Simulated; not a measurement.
# La (Lanthanum) (100): surface energy and levels, part 3 of 4

The task, for La (Lanthanum): compute energy, relaxation and work function or band edges of the (100) face.

The steps go on from the part before.

### 6 Surface energy and levels of (100)

γ = (E_slab − N E_bulk) / (2A); here N = 10 and A = 21.85 Å².

|  | as cut | relaxed |
| --- | --- | --- |
| surface energy, mean of both faces | 0.88 J/m² | 0.87 J/m² |
| work function | 3.10 eV | 3.11 eV |
| dipole along +c (e·Å/cell) | 0.000 | 0.000 |

How the layers moved (bottom to top):

```
plane  atoms  spacing to the next, as cut (Å)  relaxed (Å)  change (%)  rumpling (Å)
    1     La                            1.051        1.031        -1.9         0.000
    2     La                            2.101        2.016        -4.1         0.000
    3     La                            1.051        1.040        -1.0         0.000
    4     La                            2.101        2.141        +1.9         0.000
    5     La                            1.051        0.994        -5.4         0.000
    6     La                            2.101        2.141        +1.9         0.000
    7     La                            1.051        1.040        -1.0         0.000
    8     La                            2.101        2.016        -4.1         0.000
    9     La                            1.051        1.031        -1.9         0.000
   10     La                                                                   0.000
```

### 7 The bulk in the cell of the plane

Input file input.yaml:

```yaml
crystal:
  lattice:
    - [3.5571043262, 0.0, 0.0]
    - [0.0, 5.9497670996, 0.0]
    - [1.7785521631, 0.0, 3.0805427104]
  atoms:
    - { symbol: La, position: [0.3333333333, 0.75, 0.3333333333] }
    - { symbol: La, position: [0.6666666667, 0.25, 0.6666666667] }
basis:
  ecutwfc: 420
kpoints:
  mp_grid: { grid: [10, 6, 11] }
hamiltonian:
  xc: lda
scf:
  occupations: { method: gaussian, width: 0.1 }
output:
  forces: true
  stress: true
  eigenvalues: true
  write_density: true
  write_potential: true
  elf: true
  volumetric_format: npy
```

Command:

```console
$ dft run input.yaml --threads 1 --pin off --max-ram 2560MiB --backend cpu --events-out ev --progress --plain --runs-dir out
```

What it wrote, cut to the lines that bear on the results:

```text
Warning: crystal.symmetry: narrowed to the stabiliser of the k-point mesh — unitary ops 24 → 4; excluded 20 operations that carry a point of the 10×6×11 mesh (shift [0, 0, 0]) off the mesh (the run samples exactly the mesh kpoints.mp_grid names, as under crystal.symmetry.detect: false, [...]
Warning: RAYON_NUM_THREADS=1 ignored (pool sized by the plan → 1); use --threads N
[...]
Pseudopotentials: kind: paw
Pseudopotential: La, paw, valence charge 11, recommended cutoff 420 eV (normal), La.paw
Functional definition: SPW92
[...]
Crystal: 2 atoms, lattice volume = 65.196 Å³
[...]
Entropy (-TS):   -0.015106 eV (-7.553 meV/atom)
Fermi energy:    12.512976 eV
[...]
--- Forces (eV/Å), atoms counted from 1 ---
  atom   1  La     0.00528958    -0.00000000    -0.00063989
  atom   2  La    -0.00528958     0.00000000     0.00063989
[...]
--- Stress (GPa, compression-positive) ---
        0.175383       0.000000      -0.202327
        0.000000      -0.490093       0.000000
       -0.202327       0.000000       0.200426
  P = ⅓ Tr σ = -0.0381 GPa (-0.381 kbar)
--- Band table (eV; the first three rows and the last of 224) ---
  k-point 0: bands = ["-20.2314", "-19.9352", "-4.7762", "-3.0090", "-3.0068", "-2.8492", "-2.7829", "-2.7806", "9.4376", "10.6546", "13.4536", "13.9767", "13.9778", "14.0429", "14.1018"]
[...]
```

Wall time 18 s (1 thread of Intel Xeon Platinum 8488C (Sapphire Rapids), shared host); peak memory 0.52 GiB.

Bulk reference and slab share their plane, in-plane mesh and smearing. Its energy with the smearing taken to zero: -6076.1111 eV/atom.

### 8 Cutting the (100) slab

The slab is a (100) slab, 13.3 Å thick as cut, with 15 Å of vacuum; its outer planes are La (top) and La (bottom).

The slab as cut. Its planes from the bottom up:

```
plane  atoms per cell  height over the lowest (Å)
    1              La                        0.00
    2              La                        1.03
    3              La                        3.08
    4              La                        4.11
    5              La                        6.16
    6              La                        7.19
    7              La                        9.24
    8              La                       10.27
    9              La                       12.32
   10              La                       13.35
```

### 9 The slab as cut, atoms at the bulk's places

Input file input.yaml:

```yaml
crystal:
  lattice:
    - [3.5571043262, 0.0, 0.0]
    - [0.0, 5.9497670996, 0.0]
    - [0.0, 0.0, 28.3490184117]
  atoms:
    - { symbol: La, position: [0.0, 0.75, 0.2645594246] }
    - { symbol: La, position: [0.5, 0.25, 0.3007810516] }
    - { symbol: La, position: [0.5, 0.75, 0.3732243056] }
    - { symbol: La, position: [0.0, 0.25, 0.4094459326] }
    - { symbol: La, position: [0.0, 0.75, 0.4818891865] }
    - { symbol: La, position: [0.5, 0.25, 0.5181108135] }
    - { symbol: La, position: [0.5, 0.75, 0.5905540674] }
    - { symbol: La, position: [0.0, 0.25, 0.6267756944] }
    - { symbol: La, position: [0.0, 0.75, 0.6992189484] }
    - { symbol: La, position: [0.5, 0.25, 0.7354405754] }
basis:
  ecutwfc: 420
kpoints:
  mp_grid: { grid: [10, 6, 1] }
hamiltonian:
  xc: lda
scf:
  occupations: { method: gaussian, width: 0.1 }
output:
  forces: true
  stress: true
  eigenvalues: true
  write_density: true
  write_potential: true
  elf: true
  volumetric_format: npy
efield:
  axis: 3
  dipole_correction: true
```

Command:

```console
$ dft run input.yaml --threads 1 --pin off --max-ram 2560MiB --backend cpu --events-out ev --progress --plain --runs-dir out
```

What it wrote:

```text
Warning: RAYON_NUM_THREADS=1 ignored (pool sized by the plan → 1); use --threads N
[... 4 set-up lines as earlier in the session ...]
  exchange = slater_x
  correlation = pw_c
Crystal: 10 atoms, lattice volume = 599.977 Å³
Basis set: ecut = 420 eV, 11687 PW (Γ)
Bands: 66, of which v1, the nominal top of the filled ones, is band 55 counted from 1 (54 counted from 0)
[... 1 set-up line as earlier in the session ...]
k-points: 24 of 60
[... 6 set-up lines as earlier in the session ...]
Functional: x = slater, c = lda
SCF iter   1: F=—  HF=-60758.717662 eV  |F-HF|=—  |Δ(HF+E_count)|=         —  Δρ=4.41e-3  dr2=4.43e-1  ethr=1.77e-3  p=0.000 e·Å  D=1.09e-13 V/Å  ΔV_dip=-0.00 eV  dr2_dipole=3.47e-7  V_vac-E_F(+/−)=3.26/3.25 eV  ⟨swp⟩=7.3  Hψ=8740  notcnv=0
efield: sawtooth ramp at fractional position 0.9500 (placed from the atoms, in the widest stretch of the axis that holds none; the zero of the levels goes with the place), width 0.1000; the density the first Hamiltonian is built on has a dipole p = 0.000 e·Å; the dipole correction subtracts the counter field D = 1.09e-13 V/Å, which shifts the + side's vacuum level by -0.00 eV against the − side's; the planar-averaged density in the ramp window peaks in size at 1.6e-4 e/Å³
preconditioner: auto → LDOS  [metal: Δε(μ)=0.001 eV  Ē_g=11.735 eV  σ=0.100 eV  W_gap=0.01  n_scr=66 (ndim 8)  ℏωp=14.4 eV  f_vac=0.384  D(μ)=20.35/eV (n_scr^D=168)  β→1.0]
SCF iter   2: F=—  HF=-60758.697575 eV  |F-HF|=—  |Δ(HF+E_count)|=   2.01e-2  Δρ=2.02e-3  dr2=8.57e-2  ethr=4.03e-4  p=-0.000 e·Å  D=-1.10e-5 V/Å  ΔV_dip=0.00 eV  dr2_dipole=4.97e-8  V_vac-E_F(+/−)=3.27/3.27 eV  ⟨swp⟩=5.1  Hψ=3366  notcnv=0  defer=45
SCF iter   3: F=—  HF=-60758.692722 eV  |F-HF|=—  |Δ(HF+E_count)|=   4.85e-3  Δρ=1.15e-3  dr2=1.86e-2  ethr=7.79e-5  p=-0.000 e·Å  D=-8.22e-6 V/Å  ΔV_dip=0.00 eV  dr2_dipole=2.41e-8  V_vac-E_F(+/−)=3.31/3.31 eV  ⟨swp⟩=3.0  Hψ=3082  notcnv=0  defer=45
SCF iter   4: F=—  HF=-60758.689283 eV  |F-HF|=—  |Δ(HF+E_count)|=   3.44e-3  Δρ=1.90e-4  dr2=6.12e-4  ethr=1.69e-5  p=-0.000 e·Å  D=-3.09e-6 V/Å  ΔV_dip=0.00 eV  dr2_dipole=6.76e-10  V_vac-E_F(+/−)=3.29/3.29 eV  ⟨swp⟩=2.1  Hψ=2924  notcnv=0  defer=45
SCF iter   5: F=—  HF=-60758.689277 eV  |F-HF|=—  |Δ(HF+E_count)|=   5.98e-6  Δρ=7.04e-5  dr2=2.80e-5  ethr=5.56e-7  p=-0.000 e·Å  D=-1.57e-6 V/Å  ΔV_dip=0.00 eV  dr2_dipole=5.63e-10  V_vac-E_F(+/−)=3.29/3.29 eV  ⟨swp⟩=2.5  Hψ=2695  notcnv=0  defer=45
SCF iter   6: F=—  HF=-60758.689426 eV  |F-HF|=—  |Δ(HF+E_count)|=   1.49e-4  Δρ=1.95e-5  dr2=6.54e-6  ethr=2.55e-8  p=-0.000 e·Å  D=-6.55e-7 V/Å  ΔV_dip=0.00 eV  dr2_dipole=4.34e-14  V_vac-E_F(+/−)=3.28/3.29 eV  ⟨swp⟩=3.1  Hψ=3075  notcnv=0  defer=43
SCF iter   7: F=—  HF=-60758.689426 eV  |F-HF|=—  |Δ(HF+E_count)|=   8.19e-8  Δρ=8.59e-6  dr2=8.70e-7  ethr=5.94e-9  p=-0.000 e·Å  D=-3.14e-7 V/Å  ΔV_dip=0.00 eV  dr2_dipole=8.83e-13  V_vac-E_F(+/−)=3.28/3.29 eV  ⟨swp⟩=2.5  Hψ=2571  notcnv=0  defer=43
SCF iter   8: F=—  HF=-60758.689427 eV  |F-HF|=—  |Δ(HF+E_count)|=   1.24e-7  Δρ=2.36e-6  dr2=1.22e-7  ethr=7.91e-10  p=-0.000 e·Å  D=-5.44e-8 V/Å  ΔV_dip=0.00 eV  dr2_dipole=6.33e-13  V_vac-E_F(+/−)=3.29/3.29 eV  ⟨swp⟩=2.6  Hψ=2821  notcnv=0  defer=43
SCF iter   9: F=-60758.689427 eV  HF=-60758.689427 eV  |F-HF|=9.07e-9  |Δ(HF+E_count)|=   7.76e-9  Δρ=9.56e-7  dr2=1.52e-8  ethr=9.09e-11  p=-0.000 e·Å  D=-1.30e-8 V/Å  ΔV_dip=0.00 eV  dr2_dipole=7.88e-13  V_vac-E_F(+/−)=3.29/3.29 eV  ⟨swp⟩=30.0  Hψ=15017  notcnv=0
WARN: efield: at this solve's end the planar-averaged density reaches 2.02e-5 e/Å³ inside the ramp window [0.9147, 0.0853] (bound 1e-5 e/Å³); the window's nearer edge stands 5.08 Å from this solve's nearest atom along the axis. Its work functions, free energy, forces, stress, dipole, levels and responses can be off, and this figure does not tell by how much. A short vacuum, a low `basis.ecutwfc` or `basis.ecutrho_ratio` and negative occupations (`scf.occupations.method`) can put density there. See the manual's quickstart, § The vacuum guard
SCF 1 converged in 9 iterations: F = -60758.689427 eV  dr2 = 1.52e-8
WARN: The output density's exchange-correlation potential varies sharply where the density is thin. Do not read a vacuum level from v_tot or v_xc, or from such a field of the output density. On a cell that repeats whose density bears no net charge and no dipole along the vacuum's axis use v_es (v_loc + v_h of the components); under efield.dipole_correction with no amplitude use v_es + v_field, which holds any external_charges[].barrier, or the levels of the report's work_function block, which leave it out; under a non-zero efield.amplitude the vacuum is tilted and has no level; on a cell that repeats and bears such a dipole with no correction it is tilted too, and efield.dipole_correction with no amplitude gives each side of its ramp a level where efield: is served; in a cell that repeats whose density bears a net charge (total_charge, or a fill off its count) it is curved and has none; of a slab under crystal.periodic whose density bears no net charge use v_es, which has a level on each side, short of where the two are joined; of another it falls or rises all the way out and has none; of a slab beside external_charges read slab_vacuum_level instead, which it has where they leave it neutral. The grid or the basis barely resolves most such structure, and the values can differ between equally converged runs; as a rule a tighter scf.convergence.dr2_threshold does not remove it. Where the density itself ripples (under the LDA too) a higher basis.ecutwfc lessens it. The files hold the spikes' plane waves up to the density's cutoff. Files: v_tot_of_output_density and the like, and their columns of v_z.tsv (output.write_potential); v_xc_of_output_density and the like, and their columns of v_comp_z.tsv (output.write_potential_components). Measured: with its Gaussian average of σ = 0.25 Å subtracted twice, the exchange-correlation potential is over 0.1 eV at 446 of the grid points where the equally averaged density (valence and model cores) is under 1e-3 e/Å³, and 0.252 eV at the most among them, at an averaged density of 2.2e-5 e/Å³. The input density's (outcome.potential() and, of a run that writes arrays, v_tot and v_xc) is over 0.1 eV, so measured, at 450 points of its own thin density, 0.252 eV at the most. See output.write_potential in the manual, Limitations
SCF converged after 9 iterations
Free energy (F): -60758.689427 eV
Harris-Foulkes:  -60758.689427 eV  (|F-HF|=9.07e-9)
Internal energy: -60758.588451 eV  (E = F + TS)
E sigma→0 (E₀):  -60758.638939 eV
Entropy (-TS):   -0.100976 eV (-10.098 meV/atom)
Fermi energy:    5.393535 eV
Dipole field:    D = -0.000001 V/Å  (p = -0.000002 e·Å, saw-weighted, corrected)
Work function:   Φ+ = 3.2848 eV   Φ− = 3.2849 eV
Levels:          The Fermi level and band energies are counted from a zero that moves with the ramp; work functions are not
Vacuum region:   at the solve's end the planar-averaged density reaches 2.02e-5 e/Å³ inside the ramp window [0.9147, 0.0853] (bound 1e-5 e/Å³)
--- Per-component energies (eV) ---
  E_band       = -1062.064306
  E_kinetic    = 1945.866563
  E_local      = -54831.570520  (includes V_loc(G=0)·N_el)
  E_nonlocal   = 987.749639
  E_hartree    = 26489.807395
  E_xc         = -1387.350520
  E_vxc        = -1479.298124  (∫ρ·V_xc dr)
  E_paw        = -52435.511422  (= ΣΔE_a)
  E_vpaw       = -664.405968  (= ΣTr[D̂ρ^β])
  E_aug_tail   = -0.000002  (compensation charges beyond the density's cutoff)
  E_efield     = 0.000000  (sawtooth field / dipole correction)
  E_vefield    = 0.000000  (∫n·V_field dr)
  E_ewald      = 18469.193253
  E_core_change = 3.227163  (= ΣΔE_core)
  E_smearing   = -0.100976  (= −TS)
  E_closure    = 0.000000  (closes the sum)
  Σ components = -60758.689427   (vs F -60758.689427, Δ=0.00e0)
--- Forces (eV/Å), atoms counted from 1 ---
  atom   1  La     0.00000000     0.00000000     0.14400139
  atom   2  La     0.00000000     0.00000000     0.09114323
  atom   3  La    -0.00000000     0.00000000    -0.13166555
  atom   4  La    -0.00000000     0.00000000    -0.10337841
  atom   5  La     0.00000000     0.00000000     0.05474557
  atom   6  La    -0.00000000     0.00000000    -0.05474560
  atom   7  La     0.00000000     0.00000000     0.10337839
  atom   8  La     0.00000000     0.00000000     0.13166576
  atom   9  La    -0.00000000     0.00000000    -0.09114275
  atom  10  La    -0.00000000     0.00000000    -0.14400105
  max |Σ_I F_I| component: 9.79e-7 eV/Å
--- Stress (GPa, compression-positive) ---
       -0.510658       0.000000      -0.000000
        0.000000      -0.921959       0.000000
       -0.000000       0.000000      -0.409923
  P = ⅓ Tr σ = -0.6142 GPa (-6.142 kbar)
--- Band table (eV; the first three rows and the last of 24) ---
  k-point 0: bands = ["-27.6541", "-27.6539", "-27.3147", "-27.2678", "-27.2214", "-27.1207", "-27.0357", "-27.0188", "-26.9462", "-26.9143", "-11.9124", "-11.8715", "-11.7522", "-11.6965", "-11.6302", "-11.4518", "-11.4268", "-11.3952", "-11.1564", "-11.0873", "-11.0185", "-10.7492", "-10.7454", "-10.6121", "-10.5195", "-10.5140", "-10.4920", "-10.4632", "-10.3789", "-10.3089", "-10.2492", "-10.2470", "-10.2199", "-10.1589", "-10.1210", "-10.0581", "-10.0558", "-9.9983", "-9.9841", "-9.9196", "2.5052", "2.9839", "3.5622", "3.5931", "3.7382", "3.8335", "3.9651", "4.1700", "4.1756", "4.1941", "4.2606", "4.6959", "5.4532", "5.6416", "5.6629", "5.8622", "5.8800", "6.2709", "6.2811", "6.2974", "6.3851", "6.5031", "6.5141", "6.5231", "6.6553", "6.6792"]
  k-point 1: bands = ["-27.6481", "-27.6479", "-27.3027", "-27.2680", "-27.2207", "-27.1142", "-27.0372", "-27.0292", "-26.9604", "-26.9236", "-11.8484", "-11.8187", "-11.7702", "-11.6510", "-11.6424", "-11.4856", "-11.4758", "-11.3582", "-11.0659", "-11.0116", "-11.0067", "-10.7324", "-10.7292", "-10.6122", "-10.5988", "-10.5003", "-10.4983", "-10.4648", "-10.3774", "-10.3209", "-10.2501", "-10.2434", "-10.2335", "-10.1654", "-10.1465", "-10.1463", "-10.0971", "-10.0342", "-10.0200", "-9.9370", "2.7417", "3.1869", "3.5924", "3.6546", "3.6576", "3.7723", "3.8276", "3.9508", "4.2501", "4.3036", "4.8776", "5.0241", "5.2741", "5.5246", "5.6614", "5.7084", "5.8085", "5.8830", "5.9777", "6.0471", "6.3237", "6.3261", "6.4362", "6.4379", "6.5421", "6.5545"]
  k-point 2: bands = ["-27.6354", "-27.6354", "-27.2819", "-27.2707", "-27.2043", "-27.0973", "-27.0795", "-27.0097", "-26.9979", "-26.9481", "-11.8570", "-11.7920", "-11.6495", "-11.6227", "-11.5098", "-11.4850", "-11.4153", "-11.3585", "-11.1245", "-10.8109", "-10.7798", "-10.7646", "-10.6936", "-10.6919", "-10.6436", "-10.6029", "-10.5383", "-10.4473", "-10.3926", "-10.3537", "-10.3432", "-10.3169", "-10.2769", "-10.2400", "-10.2000", "-10.1870", "-10.1084", "-10.0762", "-10.0720", "-9.9840", "3.3250", "3.4136", "3.6518", "3.7201", "3.8304", "3.8730", "3.9376", "4.1019", "4.4213", "4.4266", "4.8839", "5.0314", "5.1080", "5.1263", "5.1625", "5.4181", "5.5552", "5.7189", "6.0014", "6.0267", "6.0755", "6.1114", "6.2372", "6.4147", "6.5324", "6.5605"]
  k-point 23: bands = ["-27.5077", "-27.5077", "-27.1379", "-27.1379", "-26.9719", "-26.9719", "-26.9507", "-26.9507", "-26.9198", "-26.9198", "-12.0140", "-12.0140", "-11.8528", "-11.8528", "-11.8058", "-11.8058", "-11.6992", "-11.6992", "-11.6846", "-11.6846", "-11.1768", "-11.1768", "-10.9269", "-10.9269", "-10.8030", "-10.8030", "-10.7715", "-10.7715", "-10.6083", "-10.6083", "-10.5565", "-10.5565", "-10.4130", "-10.4130", "-10.4117", "-10.4117", "-10.3468", "-10.3468", "-10.3265", "-10.3265", "3.6748", "3.6748", "3.6804", "3.6804", "4.0647", "4.0647", "4.0731", "4.0731", "4.2833", "4.2833", "4.8305", "4.8305", "4.9100", "4.9100", "5.1093", "5.1093", "5.3680", "5.3680", "5.4710", "5.4710", "6.2382", "6.2382", "6.5121", "6.5121", "6.6063", "6.6063"]
```

It took 2.7 min on 1 thread of Intel Xeon Platinum 8488C (Sapphire Rapids), shared host; peak memory 1 GiB.

Read from this run: work function 3.28 eV.

Plane-averaged electrostatic potential energy of an electron across the slab, counted from the Fermi level:

(z (Å), V (eV)): (1.77, 3.29), (2.36, 3.28), (2.66, 3.28), (3.25, 3.28), (3.84, 3.27), (4.43, 3.22), (4.72, 3.18), (5.32, 2.94), (5.91, 2.20), (6.20, 1.38), (6.79, -3.11), (7.38, -7.81), (7.97, -11.50), (8.27, -10.24), (8.86, -6.43), (9.45, -2.19), (9.74, -2.63), (10.34, -6.87), (10.93, -10.78), (11.52, -8.79), (11.81, -7.13), (12.40, -3.01), (12.99, -4.01), (13.29, -6.27), (13.88, -9.83), (14.47, -9.83), (15.06, -6.27), (15.36, -4.01), (15.95, -3.01), (16.54, -7.13), (16.83, -8.79), (17.42, -10.78), (18.01, -6.87), (18.60, -2.63), (18.90, -2.19), (19.49, -6.43), (20.08, -10.24), (20.38, -11.50), (20.97, -7.81), (21.56, -3.11), (22.15, 1.38), (22.44, 2.20), (23.03, 2.94), (23.62, 3.18), (23.92, 3.22), (24.51, 3.27), (25.10, 3.28), (25.69, 3.28), (25.99, 3.28), (26.58, 3.29)

Density in a lattice plane of the grid's cell (edges 3.56 and 28.35 Å, at 0.250 of the third edge), which holds La.

Values in e/Å³, 12 rows by 6 columns:
```
0.00 0.00 0.00 0.00 0.00 0.00
0.00 0.00 0.00 0.00 0.00 0.00
0.11 0.31 1.50 1.59 1.50 0.31
0.53 0.31 0.13 0.10 0.13 0.31
0.35 0.23 0.13 0.12 0.13 0.23
0.12 0.29 1.38 1.68 1.38 0.29
1.41 1.65 0.37 0.11 0.37 1.65
0.10 0.16 0.56 1.01 0.56 0.16
0.05 0.06 0.10 0.14 0.10 0.06
0.00 0.00 0.00 0.00 0.00 0.00
0.00 0.00 0.00 0.00 0.00 0.00
0.00 0.00 0.00 0.00 0.00 0.00
```
Columns run along the first of these edges and rows up along the second, over one cell in 6 and 12 even steps from the bottom left corner. Atoms in the plane (fractional): La at (0.50, 0.30), La at (0.00, 0.41), La at (0.50, 0.52), La at (0.00, 0.63), La at (0.50, 0.74).

ELF in the same plane.

Values, 12 rows by 6 columns:
```
0.00 0.00 0.00 0.00 0.00 0.00
0.10 0.06 0.02 0.01 0.02 0.06
0.13 0.39 0.82 0.41 0.82 0.39
0.57 0.35 0.16 0.22 0.16 0.35
0.44 0.26 0.19 0.31 0.19 0.26
0.23 0.35 0.82 0.64 0.82 0.35
0.07 0.77 0.45 0.11 0.45 0.77
0.24 0.17 0.59 0.77 0.59 0.17
0.45 0.22 0.16 0.22 0.16 0.22
0.08 0.07 0.05 0.04 0.05 0.07
0.00 0.00 0.00 0.00 0.00 0.00
0.00 0.00 0.00 0.00 0.00 0.00
```
Columns run along the first of these edges and rows up along the second, over one cell in 6 and 12 even steps from the bottom left corner. Atoms in the plane (fractional): La at (0.50, 0.30), La at (0.00, 0.41), La at (0.50, 0.52), La at (0.00, 0.63), La at (0.50, 0.74).

Both are smooth fields of the valence electrons: close to the nuclei they are not physical.

The highest ELF values outside the cores: 0.67 between the atoms, 2.4 Å from La; 0.51 outside the outer layer, 2.5 Å from La.

[end of part 3 of 4]
